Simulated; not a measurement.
# Diffusion barrier of Si in Ge (Germanium)

Aim: the barrier when Si trades places with a neighbouring Ge vacancy in Ge (Germanium), in a supercell of 32 host sites. The ends are relaxed and joined by a climbing-image nudged elastic band.

Method: DFT PBE, scalar-relativistic, plane waves, PAW.

1 further run of the same task is left out (set aside as unsound or not needed).

## 1. The structure to begin with

It takes space group Fd-3m (No. 227, cubic). The conventional cell has a = 5.761 Å, b = 5.761 Å, c = 5.761 Å, α = 90.00°, β = 90.00°, γ = 90.00°. Around Ge (site symmetry -43m) lie 4 Ge at 2.49 Å.

As a file:

```
Ge
1.0
     0.00000    2.88054    2.88054
     2.88054    0.00000    2.88054
     2.88054    2.88054    0.00000
Ge
2
Direct
  0.00000 0.00000 0.00000
  0.25000 0.25000 0.25000
```

It is the result of an earlier relaxation at this level (volume 23.90 Å³/atom; gap on the mesh: none (metal)).

## 2. The defect cell, relaxed

The supercell's rows are -1 -1 3; -1 -1 -1; 3 -1 -1 in vectors of the relaxed cell. Atom 1 is the Si that will move.

input.yaml reads:

```yaml
crystal:
  lattice:
    - [5.7610728608, 5.7610728608, -5.7610728608]
    - [-5.7610728608, -5.7610728608, -5.7610728608]
    - [-5.7610728608, 5.7610728608, 5.7610728608]
  atoms:
    - { symbol: Si, position: [0.25, 0.0, 0.75] }
    - { symbol: Ge, position: [0.5, 0.75, 0.75] }
    - { symbol: Ge, position: [0.75, 0.5, 0.75] }
    - { symbol: Ge, position: [0.75, 0.0, 0.25] }
    - { symbol: Ge, position: [0.0, 0.0, 0.0] }
    - { symbol: Ge, position: [0.25, 0.75, 0.0] }
    - { symbol: Ge, position: [0.5, 0.5, 0.0] }
    - { symbol: Ge, position: [0.75, 0.25, 0.0] }
    - { symbol: Ge, position: [0.0, 0.25, 0.75] }
    - { symbol: Ge, position: [0.5, 0.0, 0.5] }
    - { symbol: Ge, position: [0.75, 0.75, 0.5] }
    - { symbol: Ge, position: [0.0, 0.75, 0.25] }
    - { symbol: Ge, position: [0.25, 0.5, 0.25] }
    - { symbol: Ge, position: [0.5, 0.25, 0.25] }
    - { symbol: Ge, position: [0.0, 0.5, 0.5] }
    - { symbol: Ge, position: [0.25, 0.25, 0.5] }
    - { symbol: Ge, position: [0.25, 0.5, 0.0] }
    - { symbol: Ge, position: [0.75, 0.0, 0.0] }
    - { symbol: Ge, position: [0.75, 0.5, 0.5] }
    - { symbol: Ge, position: [0.0, 0.5, 0.25] }
    - { symbol: Ge, position: [0.25, 0.25, 0.25] }
    - { symbol: Ge, position: [0.5, 0.0, 0.25] }
    - { symbol: Ge, position: [0.75, 0.75, 0.25] }
    - { symbol: Ge, position: [0.0, 0.75, 0.0] }
    - { symbol: Ge, position: [0.5, 0.5, 0.75] }
    - { symbol: Ge, position: [0.75, 0.25, 0.75] }
    - { symbol: Ge, position: [0.0, 0.25, 0.5] }
    - { symbol: Ge, position: [0.25, 0.0, 0.5] }
    - { symbol: Ge, position: [0.5, 0.75, 0.5] }
    - { symbol: Ge, position: [0.0, 0.0, 0.75] }
    - { symbol: Ge, position: [0.25, 0.75, 0.75] }
basis:
  ecutwfc: 420
  xc_grid: 2
kpoints:
  mp_grid: { grid: [3, 3, 3], shift: [0.0, 0.0, 0.0] }
hamiltonian:
  xc: pbe
scf:
  occupations: { method: gaussian, width: 0.1 }
output:
  forces: true
  stress: false
  eigenvalues: true
  write_density: true
  write_potential: true
  elf: true
  volumetric_format: npy
relax:
  adjacent_minimum: "off"
  f_tol: 0.02
  max_steps: 60
```

On the command line:

```console
> dft run input.yaml --threads 4 --pin off --max-ram 10240MiB --backend cpu --events-out ev --progress --plain --runs-dir out
```

Standard output, cut to the lines that bear on the results:

```text
Warning: RAYON_NUM_THREADS=4 ignored (pool sized by the plan → 4); use --threads N
[...]
Pseudopotentials: kind: paw
Pseudopotential: Si, paw, valence charge 4, recommended cutoff 420 eV (normal), Si.paw
Pseudopotential: Ge, paw, valence charge 14, recommended cutoff 420 eV (normal), Ge.paw
Functional definition: PBE
[...]
Crystal: 31 atoms, lattice volume = 764.839 Å³
Basis set: ecut = 420 eV, 14915 PW (Γ), exchange–correlation on 144×144×144 points (8 copies of the dense FFT grid, shifted against one another)
Bands: 255, of which v1, the nominal top of the filled ones, is band 212 counted from 1 (211 counted from 0)
Symmetry: 6 space group operations
Space group: R3m (ITA 160), of the structure as read, at distance tolerance 9.1e-5 Å
k-points: 6 of 27 (time reversal used)
[...]
SCF iter   1: F=—  HF=-129482.241580 eV  |F-HF|=—  |Δ(HF+E_count)|=         —  Δρ=2.69e-3  dr2=1.27e-1  ethr=1.77e-3  ⟨swp⟩=5.8  Hψ=5414  notcnv=0  defer=4
[...]
relax step   1: F+E_penalty+E_count = -129482.21082366 eV  Δ(F+E_penalty+E_count) = +0.000e0 eV  max|allowed force component| = 3.327e-1 eV/Å  Δτ_max = 0.0000 Å  (6 SCF iters, dr2 threshold 1.00e-5 eV, accepted)
[...]
relax step   7: F+E_penalty+E_count = -129482.43187324 eV  Δ(F+E_penalty+E_count) = -1.775e-7 eV  max|allowed force component| = 1.329e-2 eV/Å  Δτ_max = 0.0000 Å  (2 SCF iters, accepted)
[...]
relax step   8: F+E_penalty+E_count = -129482.43220284 eV  Δ(F+E_penalty+E_count) = -3.296e-4 eV  max|allowed force component| = 2.597e-3 eV/Å  Δτ_max = 0.0320 Å  (7 SCF iters, accepted)
SCF converged after 7 iterations
Free energy (F): -129482.432203 eV
[...]
E sigma→0 (E₀):  -129482.404415 eV
Entropy (-TS):   -0.055575 eV (-1.793 meV/atom)
Fermi energy:    7.096453 eV
[...]
--- Forces (eV/Å), atoms counted from 1 ---
  atom   1  Si     0.00063778    -0.00063778     0.00063778
  atom   2  Ge    -0.00117981    -0.00113534     0.00077272
  atom   3  Ge    -0.00002589     0.00002589     0.00019272
  atom   4  Ge    -0.00002589    -0.00019272    -0.00002589
  atom   5  Ge     0.00113534    -0.00077272    -0.00117981
  atom   6  Ge     0.00077272    -0.00113534    -0.00117981
  atom   7  Ge    -0.00036856    -0.00020850    -0.00036856
  atom   8  Ge     0.00020850     0.00036856    -0.00036856
[...]
--- Band table (eV; the first three rows and the last of 6) ---
```

## 3. The output, continued: Si on a Ge site beside a Ge vacancy, charge +0, atoms relaxed

The log, continued, cut to the lines that bear on the results:

```text
[...]
--- Relaxed structure (8 steps of the walk, 8 accepted, 0 SCFs on fresh bases) ---
  F+E_penalty+E_count = -129482.43220284 eV   max|allowed force component| = 2.597e-3 eV/Å
  atoms:
    - { symbol: Si, position: [0.24223208647790634, -0.00776791352209355, 0.7422320864779064] }
    - { symbol: Ge, position: [0.502989704655126, 0.7529269368072045, 0.7539324378737071] }
    - { symbol: Ge, position: [0.7477385622473434, 0.4977385622473433, 0.7485978590695004] }
    - { symbol: Ge, position: [0.7477385622473434, -0.0014021409304996735, 0.24773856224734325] }
    - { symbol: Ge, position: [0.0029269368072045734, 0.0039324378737072285, 0.002989704655126064] }
    - { symbol: Ge, position: [0.2539324378737071, 0.7529269368072045, 0.0029897046551260187] }
    - { symbol: Ge, position: [0.5021971531286327, 0.4728165535681532, 0.0021971531286326517] }
[...]
    - { symbol: Ge, position: [-0.0008415369582954207, 0.5016238970954037, 0.49915846304170464] }
    - { symbol: Ge, position: [0.2539324378737073, 0.252989704655126, 0.5029269368072046] }
    - { symbol: Ge, position: [0.2580556422410734, 0.500314294071234, 0.0015694005213353346] }
    - { symbol: Ge, position: [0.750314294071234, 0.008055642241073413, 0.0015694005213353068] }
    - { symbol: Ge, position: [0.7452490913416532, 0.4952490913416532, 0.49377562956894133] }
    - { symbol: Ge, position: [-0.006224370431058668, 0.49524909134165307, 0.2452490913416531] }
    - { symbol: Ge, position: [0.25805564224107336, 0.2515694005213353, 0.25031429407123396] }
    - { symbol: Ge, position: [0.5015694005213353, 0.008055642241073344, 0.2503142940712339] }
    - { symbol: Ge, position: [0.7452490913416533, 0.7437756295689414, 0.24524909134165318] }
    - { symbol: Ge, position: [0.00017101527213214673, 0.7501710152721321, 0.00016329238142592795] }
    - { symbol: Ge, position: [0.5015694005213354, 0.500314294071234, 0.7580556422410734] }
```

## 4. The log goes on: Si on a Ge site beside a Ge vacancy, charge +0, atoms relaxed

The log, continued:

```text
    - { symbol: Ge, position: [0.7503142940712341, 0.2515694005213353, 0.7580556422410735] }
    - { symbol: Ge, position: [0.00017101527213218837, 0.250163292381426, 0.5001710152721321] }
    - { symbol: Ge, position: [0.2530699205948119, 0.0030699205948118424, 0.5060454382467527] }
    - { symbol: Ge, position: [0.500163292381426, 0.7501710152721323, 0.5001710152721321] }
    - { symbol: Ge, position: [0.006045438246752799, 0.0030699205948119257, 0.7530699205948119] }
    - { symbol: Ge, position: [0.2530699205948118, 0.7560454382467527, 0.7530699205948119] }
```

Run time: 7.3 min. Hardware: 4 threads of Arm Neoverse V2, shared host; peak memory 3.9 GiB.

Relaxation path:

| step | energy from step 1 (eV/cell) | largest force component (eV/Å) |
| --- | --- | --- |
| 1 | 0.0000 | 0.3327 |
| 2 | -0.1954 | 0.0799 |
| 3 | -0.2107 | 0.0315 |
| 4 | -0.2163 | 0.0373 |
| 5 | -0.2189 | 0.0333 |
| 6 | -0.2210 | 0.0133 |
| 7 | -0.2210 | 0.0133 |
| 8 | -0.2214 | 0.0026 |

Step 1 is the start. Step 7 solves the same geometry again.

The largest move, 0.29 Å, is shared by several atoms, Ge14 among them.

For the maps the cell is shifted so that the defect's site lies at its middle.

Density in a lattice plane of the grid's cell (edges 9.98 and 9.98 Å, at 0.499 of the third edge), which holds Si and Ge.

Values in e/Å³, 12 rows by 12 columns:
```
 0.68  0.24  0.06  0.06  0.10  0.06  0.03  0.07  0.34  0.54  0.20  0.33
 0.99  0.53  0.24  0.98  0.65  0.10  0.02  0.04  0.07  0.05  0.04  0.20
43.91  0.80  0.63 37.71  0.97  0.07  0.03  0.02  0.02  0.02  0.05  0.54
 0.56  0.19  0.31  0.64  0.26  0.06  0.06  0.09  0.05  0.02  0.07  0.34
 0.06  0.04  0.18  0.91  0.71  0.26  0.32  0.33  0.09  0.02  0.04  0.07
 0.04  0.05  0.45 39.16  1.24  0.51  0.05  0.32  0.06  0.03  0.02  0.03
 0.04  0.06  0.29  0.49  0.20  0.28  0.51  0.26  0.06  0.07  0.10  0.06
 0.03  0.04  0.06  0.05  0.04  0.20  1.24  0.71  0.26  0.97  0.65  0.10
 0.03  0.02  0.02  0.02  0.05  0.49 39.16  0.91  0.64 37.71  0.98  0.06
 0.05  0.10  0.06  0.02  0.06  0.29  0.45  0.18  0.31  0.63  0.24  0.06
 0.77  0.57  0.10  0.02  0.04  0.06  0.05  0.04  0.19  0.80  0.53  0.24
50.22  0.77  0.05  0.03  0.03  0.04  0.04  0.06  0.56 43.91  0.99  0.68
```
Columns run along the first of these edges and rows up along the second, over one cell in 12 and 12 even steps from the bottom left corner. Atoms in the plane (fractional): Si at (0.50, 0.50), Ge at (0.01, 0.01), Ge at (0.26, 0.76), Ge at (0.76, 0.26), Ge at (0.01, 0.76), Ge at (0.76, 0.01), Ge at (0.51, 0.27), Ge at (0.27, 0.51).

ELF in the same plane.

Values, 12 rows by 12 columns:
```
0.51 0.63 0.14 0.20 0.31 0.15 0.03 0.19 0.43 0.36 0.51 0.43
0.41 0.39 0.59 0.34 0.38 0.29 0.02 0.08 0.20 0.12 0.07 0.51
0.02 0.42 0.50 0.04 0.32 0.17 0.02 0.03 0.03 0.01 0.12 0.36
0.38 0.52 0.44 0.51 0.63 0.17 0.24 0.44 0.21 0.03 0.20 0.43
0.13 0.07 0.50 0.41 0.36 0.71 0.63 0.81 0.44 0.03 0.08 0.19
0.01 0.09 0.37 0.03 0.37 0.90 0.61 0.63 0.24 0.02 0.02 0.03
0.02 0.15 0.44 0.38 0.53 0.62 0.90 0.71 0.17 0.17 0.29 0.15
0.02 0.06 0.17 0.12 0.08 0.53 0.37 0.36 0.63 0.32 0.38 0.31
0.01 0.02 0.02 0.01 0.12 0.38 0.03 0.41 0.51 0.04 0.34 0.20
0.19 0.31 0.15 0.02 0.17 0.44 0.37 0.50 0.44 0.50 0.59 0.14
0.34 0.39 0.31 0.02 0.06 0.15 0.09 0.07 0.52 0.42 0.39 0.63
0.08 0.34 0.19 0.01 0.02 0.02 0.01 0.13 0.38 0.02 0.41 0.51
```
Columns run along the first of these edges and rows up along the second, over one cell in 12 and 12 even steps from the bottom left corner. Atoms in the plane (fractional): Si at (0.50, 0.50), Ge at (0.01, 0.01), Ge at (0.26, 0.76), Ge at (0.76, 0.26), Ge at (0.01, 0.76), Ge at (0.76, 0.01), Ge at (0.51, 0.27), Ge at (0.27, 0.51).

Both are smooth fields of the valence electrons: close to the nuclei they are not physical.

Outside the cores ELF peaks at 0.91 on the Si–Ge line, 0.9 Å from Si; 0.85 beside Si, off the lines to its neighbours, 1.0 Å from Si; 0.78 on the Ge–Ge line, 1.3 Å from Ge.

## 5. Relaxing the second end

Si now sits on the site that was empty.

input.yaml: that of step 2 with these lines changed.

```diff
@@ -6,3 +6,3 @@
   atoms:
-    - { symbol: Si, position: [0.25, 0.0, 0.75] }
+    - { symbol: Si, position: [0.5, 0.25, 1.0] }
     - { symbol: Ge, position: [0.5, 0.75, 0.75] }
```

On the command line:

```console
> dft run input.yaml --threads 4 --pin off --max-ram 10240MiB --backend cpu --events-out ev --progress --plain --runs-dir out
```

Standard output, cut to the lines that bear on the results:

```text
Warning: RAYON_NUM_THREADS=4 ignored (pool sized by the plan → 4); use --threads N
[...]
Pseudopotentials: kind: paw
Pseudopotential: Si, paw, valence charge 4, recommended cutoff 420 eV (normal), Si.paw
Pseudopotential: Ge, paw, valence charge 14, recommended cutoff 420 eV (normal), Ge.paw
Functional definition: PBE
[...]
Crystal: 31 atoms, lattice volume = 764.839 Å³
Basis set: ecut = 420 eV, 14915 PW (Γ), exchange–correlation on 144×144×144 points (8 copies of the dense FFT grid, shifted against one another)
Bands: 255, of which v1, the nominal top of the filled ones, is band 212 counted from 1 (211 counted from 0)
Symmetry: 6 space group operations
Space group: R3m (ITA 160), of the structure as read, at distance tolerance 9.1e-5 Å
k-points: 6 of 27 (time reversal used)
[...]
relax step   8: F+E_penalty+E_count = -129482.43220284 eV  Δ(F+E_penalty+E_count) = -3.296e-4 eV  max|allowed force component| = 2.600e-3 eV/Å  Δτ_max = 0.0320 Å  (7 SCF iters, accepted)
SCF converged after 7 iterations
Free energy (F): -129482.432203 eV
[...]
E sigma→0 (E₀):  -129482.404415 eV
Entropy (-TS):   -0.055575 eV (-1.793 meV/atom)
Fermi energy:    7.096453 eV
[...]
--- Forces (eV/Å), atoms counted from 1 ---
  atom   1  Si    -0.00063812     0.00063812    -0.00063812
  atom   2  Ge    -0.00232707     0.00025877    -0.00112964
  atom   3  Ge     0.00250553    -0.00250553    -0.00015977
  atom   4  Ge     0.00250553     0.00015977     0.00250553
  atom   5  Ge    -0.00025877     0.00112964    -0.00232707
  atom   6  Ge    -0.00112964     0.00025877    -0.00232707
  atom   7  Ge     0.00161624    -0.00163162     0.00161624
  atom   8  Ge     0.00163162    -0.00161624     0.00161624
[...]
--- Band table (eV; the first three rows and the last of 6) ---
```

## 6. The log goes on: Si after trading places with the vacancy, charge +0, atoms relaxed

Output, continued, cut to the lines that bear on the results:

```text
[...]
--- Relaxed structure (8 steps of the walk, 8 accepted, 0 SCFs on fresh bases) ---
  F+E_penalty+E_count = -129482.43220284 eV   max|allowed force component| = 2.600e-3 eV/Å
  atoms:
    - { symbol: Si, position: [0.507767886214548, 0.25776788621454816, 1.007767886214548] }
    - { symbol: Ge, position: [0.4919443568311458, 0.7496856811850533, 0.7484305927164854] }
    - { symbol: Ge, position: [0.7498289979272916, 0.4998289979272915, 0.7498366952544306] }
    - { symbol: Ge, position: [0.7498289979272916, -0.00016330474556941477, 0.24982899792729163] }
    - { symbol: Ge, position: [-0.00031431881494691383, -0.0015694072835147985, -0.00805564316885424] }
    - { symbol: Ge, position: [0.24843059271648527, 0.7496856811850532, -0.00805564316885421] }
    - { symbol: Ge, position: [0.4969300564282805, 0.4939545496573914, -0.00306994357171955] }
[...]
    - { symbol: Ge, position: [0.7562243832055819, 0.75475094709916, 0.50475094709916] }
    - { symbol: Ge, position: [0.004750947099160074, 0.75475094709916, 0.256224383205582] }
    - { symbol: Ge, position: [0.24983669525443059, 0.4998289979272915, 0.2498289979272915] }
    - { symbol: Ge, position: [0.4969300564282805, 0.24693005642828045, 0.24395454965739133] }
    - { symbol: Ge, position: [0.004750947099160013, 0.5062243832055819, 0.5047509470991599] }
    - { symbol: Ge, position: [0.2484305927164852, 0.24194435683114573, 0.4996856811850531] }
    - { symbol: Ge, position: [0.24701028221548996, 0.49707303630255595, -0.003932422506092145] }
    - { symbol: Ge, position: [0.747073036302556, -0.0029897177845101264, -0.00393242250609227] }
    - { symbol: Ge, position: [0.7508415361093688, 0.5008415361093689, 0.49837609999946425] }
    - { symbol: Ge, position: [-0.0016239000005356385, 0.5008415361093688, 0.25084153610936877] }
    - { symbol: Ge, position: [0.24701028221548998, 0.24606757749390787, 0.24707303630255595] }
```

## 7. The log goes on: Si after trading places with the vacancy, charge +0, atoms relaxed

Output, continued:

```text
    - { symbol: Ge, position: [0.49606757749390784, -0.0029897177845100015, 0.24707303630255592] }
    - { symbol: Ge, position: [0.7508415361093687, 0.7483760999994643, 0.25084153610936877] }
    - { symbol: Ge, position: [0.002261437240404729, 0.7522614372404047, 0.0014021320406850668] }
    - { symbol: Ge, position: [0.4960675774939078, 0.4970730363025559, 0.7470102822154899] }
    - { symbol: Ge, position: [0.747073036302556, 0.2460675774939078, 0.74701028221549] }
    - { symbol: Ge, position: [0.0022614372404047983, 0.2514021320406851, 0.5022614372404047] }
    - { symbol: Ge, position: [0.2478028914580952, -0.002197108541904802, 0.5271834676134215] }
    - { symbol: Ge, position: [0.5014021320406852, 0.7522614372404048, 0.5022614372404048] }
    - { symbol: Ge, position: [0.027183467613421497, -0.002197108541904802, 0.7478028914580952] }
    - { symbol: Ge, position: [0.24780289145809514, 0.7771834676134215, 0.7478028914580952] }
```

Wall time 7.2 min (4 threads of Arm Neoverse V2, shared host); peak memory 3.9 GiB.

Step by step:

| step | energy from step 1 (eV/cell) | largest force component (eV/Å) |
| --- | --- | --- |
| 1 | 0.0000 | 0.3327 |
| 2 | -0.1954 | 0.0799 |
| 3 | -0.2107 | 0.0315 |
| 4 | -0.2163 | 0.0373 |
| 5 | -0.2189 | 0.0333 |
| 6 | -0.2210 | 0.0133 |
| 7 | -0.2210 | 0.0133 |
| 8 | -0.2214 | 0.0026 |

Step 1 is the start. Step 7 solves the same geometry again.

The largest move, 0.29 Å, is shared by several atoms, Ge28 among them.

For the maps the cell is shifted so that the defect's site lies at its middle.

Density in a lattice plane of the grid's cell (edges 9.98 and 9.98 Å, at 0.486 of the third edge), which holds Si and Ge.

Values in e/Å³, 12 rows by 12 columns:
```
 0.63  0.22  0.41  0.71  0.21  0.04  0.06  0.07  0.04  0.03  0.08  0.43
 0.05  0.05  0.21  0.76  0.39  0.20  0.56  0.36  0.08  0.03  0.05  0.08
 0.03  0.07  0.78 40.70  0.76  0.78 44.14  0.59  0.05  0.02  0.03  0.03
 0.03  0.09  0.48  0.77  0.23  0.51  1.03  0.23  0.05  0.05  0.08  0.04
 0.03  0.05  0.09  0.07  0.05  0.23  0.52  0.31  0.23  0.59  0.36  0.07
 0.05  0.03  0.03  0.03  0.05  0.32  0.08  0.52  1.03 44.14  0.56  0.06
 0.07  0.08  0.05  0.03  0.07  0.29  0.32  0.23  0.51  0.78  0.20  0.04
 0.70  0.44  0.09  0.03  0.04  0.07  0.05  0.05  0.23  0.76  0.39  0.21
45.68  0.65  0.05  0.02  0.03  0.03  0.03  0.07  0.77 40.70  0.76  0.71
 0.84  0.22  0.05  0.05  0.09  0.05  0.03  0.09  0.48  0.78  0.21  0.41
 0.76  0.42  0.22  0.65  0.44  0.08  0.03  0.05  0.09  0.07  0.05  0.22
50.16  0.76  0.84 45.68  0.70  0.07  0.05  0.03  0.03  0.03  0.05  0.63
```
Columns run along the first of these edges and rows up along the second, over one cell in 12 and 12 even steps from the bottom left corner. Atoms in the plane (fractional): Si at (0.51, 0.51), Ge at (0.74, 0.50), Ge at (1.00, 0.25), Ge at (0.50, 0.74), Ge at (0.25, 1.00), Ge at (0.25, 0.75), Ge at (0.75, 0.25), Ge at (0.00, 0.00).

ELF in the same plane.

Values, 12 rows by 12 columns:
```
0.37 0.59 0.40 0.46 0.56 0.09 0.12 0.19 0.09 0.02 0.26 0.42
0.16 0.11 0.55 0.46 0.41 0.54 0.37 0.42 0.21 0.02 0.11 0.26
0.01 0.17 0.36 0.04 0.47 0.45 0.04 0.37 0.15 0.01 0.02 0.02
0.02 0.26 0.40 0.34 0.59 0.39 0.41 0.57 0.11 0.15 0.21 0.09
0.02 0.11 0.24 0.15 0.13 0.68 0.89 0.62 0.57 0.37 0.42 0.19
0.01 0.02 0.02 0.02 0.20 0.67 0.62 0.89 0.41 0.04 0.37 0.12
0.16 0.24 0.11 0.03 0.35 0.82 0.67 0.68 0.39 0.45 0.54 0.09
0.37 0.41 0.25 0.03 0.15 0.35 0.20 0.13 0.59 0.47 0.41 0.56
0.03 0.35 0.15 0.01 0.03 0.03 0.02 0.15 0.34 0.04 0.46 0.46
0.45 0.55 0.10 0.15 0.25 0.11 0.02 0.24 0.40 0.36 0.55 0.40
0.47 0.41 0.55 0.35 0.41 0.24 0.02 0.11 0.26 0.17 0.11 0.59
0.13 0.47 0.45 0.03 0.37 0.16 0.01 0.02 0.02 0.01 0.16 0.37
```
Columns run along the first of these edges and rows up along the second, over one cell in 12 and 12 even steps from the bottom left corner. Atoms in the plane (fractional): Si at (0.51, 0.51), Ge at (0.74, 0.50), Ge at (1.00, 0.25), Ge at (0.50, 0.74), Ge at (0.25, 1.00), Ge at (0.25, 0.75), Ge at (0.75, 0.25), Ge at (0.00, 0.00).

Both are smooth fields of the valence electrons: close to the nuclei they are not physical.

Outside the cores ELF peaks at 0.91 on the Si–Ge line, 1.0 Å from Si; 0.85 beside Si, off the lines to its neighbours, 1.0 Å from Si; 0.78 on the Ge–Ge line, 1.2 Å from Ge.

[end of part 1 of 2]
